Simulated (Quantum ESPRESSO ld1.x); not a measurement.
**Ionisation of S: one atom, several choices of functional**

How much does the choice of functional matter for taking an electron from S? Both S ([Ne] 3s2 3p4) and S⁺ ([Ne] 3s2 3p3) are run for each choice.

The numbers are computed with Quantum ESPRESSO ld1.x 7.5 (scalar-relativistic Kohn-Sham, spin-polarised, spherical densities, point nucleus; open shells are filled with parallel spins first), except any that are marked as measured or tabulated.

3 further runs of the same task are left out: 3 set aside as unsound or not needed.

**1. What is computed**

* element: sulfur (Z = 16)
* charge: 0
* electrons: 16
* configuration: [Ne] 3s2 3p4
* ion: S⁺, [Ne] 3s2 3p3
* choices: exchange-only LDA; LDA (Slater exchange, Perdew-Zunger correlation) + SIC; LDA (Slater exchange, Perdew-Wang correlation) + SIC; LDA (Slater exchange, Perdew-Zunger correlation) + Latter tail

Outer shells as boxes (Hund's rule):

S
```
[Ne] core
3s [↑↓]
3p [↑↓][↑ ][↑ ]
```

S⁺
```
[Ne] core
3s [↑↓]
3p [↑ ][↑ ][↑ ]
```

SIC is the Perdew-Zunger self-interaction correction.

**2. exchange-only LDA: S**

ld1.in

```fortran
 &input
    atom='S',
    iswitch=1,
    rel=1,
    lsd=1,
    dft='SLA-NOC',
    config='[Ne] 3s2 3p4',
    verbosity='high',
    prefix='ld1',
    max_out_wfc=37,
    file_charge='ld1.rho',
 /
```

**3. exchange-only LDA: S⁺**

ld1.in: that of step 2 with these lines changed.

```diff
@@ -6,3 +6,3 @@
     dft='SLA-NOC',
-    config='[Ne] 3s2 3p4',
+    config='[Ne] 3s2 3p3',
     verbosity='high',
```

**4. LDA (Slater exchange, Perdew-Zunger correlation) + SIC: S**

ld1.in: that of step 3 with these lines changed.

```diff
@@ -5,4 +5,5 @@
     lsd=1,
-    dft='SLA-NOC',
-    config='[Ne] 3s2 3p3',
+    dft='PZ',
+    config='[Ne] 3s2 3p4',
+    isic=1,
     verbosity='high',
```

**5. LDA (Slater exchange, Perdew-Zunger correlation) + SIC: S⁺**

ld1.in: that of step 4 with these lines changed.

```diff
@@ -6,3 +6,3 @@
     dft='PZ',
-    config='[Ne] 3s2 3p4',
+    config='[Ne] 3s2 3p3',
     isic=1,
```

**6. LDA (Slater exchange, Perdew-Wang correlation) + SIC: S**

ld1.in: that of step 5 with these lines changed.

```diff
@@ -5,4 +5,4 @@
     lsd=1,
-    dft='PZ',
-    config='[Ne] 3s2 3p3',
+    dft='PW',
+    config='[Ne] 3s2 3p4',
     isic=1,
```

**7. LDA (Slater exchange, Perdew-Wang correlation) + SIC: S⁺**

ld1.in: that of step 6 with these lines changed.

```diff
@@ -6,3 +6,3 @@
     dft='PW',
-    config='[Ne] 3s2 3p4',
+    config='[Ne] 3s2 3p3',
     isic=1,
```

**8. LDA (Slater exchange, Perdew-Zunger correlation) + Latter tail: S**

ld1.in

```fortran
 &input
    atom='S',
    iswitch=1,
    rel=1,
    lsd=1,
    dft='PZ',
    config='[Ne] 3s2 3p4',
    latt=1,
    verbosity='high',
    prefix='ld1',
    max_out_wfc=37,
    file_charge='ld1.rho',
 /
```

**9. LDA (Slater exchange, Perdew-Zunger correlation) + Latter tail: S⁺**

ld1.in: that of step 8 with these lines changed.

```diff
@@ -6,3 +6,3 @@
     dft='PZ',
-    config='[Ne] 3s2 3p4',
+    config='[Ne] 3s2 3p3',
     latt=1,
```

What does the calculation give? Wanted: for each run, functional; E(S); Δ-SCF; −ε(HOMO); <r> HOMO; error.

The runs gave:

```csv
functional,E(S) (hartree),Δ-SCF (eV),−ε(HOMO) (eV),<r> HOMO (bohr),error (eV),"time, both runs"
exchange-only LDA,-396.6395,8.809,4.729,2.172,-1.55,1.8 s
"LDA (Slater exchange, Perdew-Zunger correlation) + SIC",-399.9744,10.769,10.458,2.113,+0.41,4.2 s
"LDA (Slater exchange, Perdew-Wang correlation) + SIC",-399.9802,10.704,10.402,2.115,+0.34,4.4 s
"LDA (Slater exchange, Perdew-Zunger correlation) + Latter tail",-397.9196,10.393,7.629,2.261,+0.03,1.8 s
```

**Reading.** The NIST Atomic Spectra Database lists 10.360 eV (measured). The smallest miss is that of LDA (Slater exchange, Perdew-Zunger correlation) + Latter tail (+0.03 eV), the largest that of exchange-only LDA (-1.55 eV). The ionisation energies span 1.96 eV, the total energies of S 90.9 eV: most of the change in the total cancels in the difference. Open shells are spherical and high-spin; term and fine-structure splittings are not resolved.

**Sources of the measured values.**

From NIST Atomic Spectra Database: ionisation energy of S 10.36 eV.

Time and hardware: 8 timed runs behind this needed 0.75 to 2.2 s of wall time each (median 1.5 s), on one thread (processor not recorded).
